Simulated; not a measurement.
# W in [Xe] 4f14 5d4 6s2: an all-electron calculation

Wanted: eigenvalues, radial structure and energy terms of neutral tungsten.

Program: a radial shooting solver on a logarithmic mesh, Libxc functionals. Level of theory: scalar-relativistic Kohn-Sham, PBE, spin-unpolarised, spherical densities, finite nucleus. These are calculated values, not measurements, unless marked.

**1. Starting point**

* element: tungsten (Z = 74)
* charge: 0
* electrons: 74
* configuration: [Xe] 4f14 5d4 6s2
* nuclear rms radius: 5.3658 fm

The outer shells:

W
```
[Xe] core
4f [↑↓][↑↓][↑↓][↑↓][↑↓][↑↓][↑↓]
5d [↑ ][↑ ][↑ ][↑ ][  ]
6s [↑↓]
```

**2. The calculation**

Input:

```text
Z 74
configuration [Xe] 4f14 5d4 6s2 6p0 7s0 5f0 6d0
relativity scalar-relativistic
functional pbe,pbe
spin unpolarised
nucleus finite rms 5.3658 fm
c 137.035999084
```

What does the calculation give?

The runs gave:

```
                        quantity                value
                    total energy  -16139.9877 hartree
exchange-correlation share of it               2.00 %
                            −T/E               1.1015
          highest occupied level        5d, -4.483 eV
    most extended occupied level  6s, <r> = 3.18 bohr
 radius at density 0.001 e/bohr³            4.79 bohr
    maxima of the radial density                    4
         ionisation energy, NIST      7.864 (exp.) eV
```

What this shows: The radial density shows 4 maxima for 6 occupied principal shells; where shells overlap, one shows as a shoulder or not at all. −T/E is 1.101: with relativity the kinetic term as defined here no longer equals −E. The top level binds by 4.483 eV, 57 % of the NIST ionisation energy of 7.864 eV; the potential of a semilocal functional falls off too fast, so its top eigenvalue is too shallow. Spin polarisation and multiplet splitting are left out. Spin-orbit splitting is averaged out at the scalar-relativistic level.

**Sources of the measured values.**

NIST reports: ionisation energy of W 7.86403 eV.

The run behind this took 0.17 s on one thread (processor not recorded).
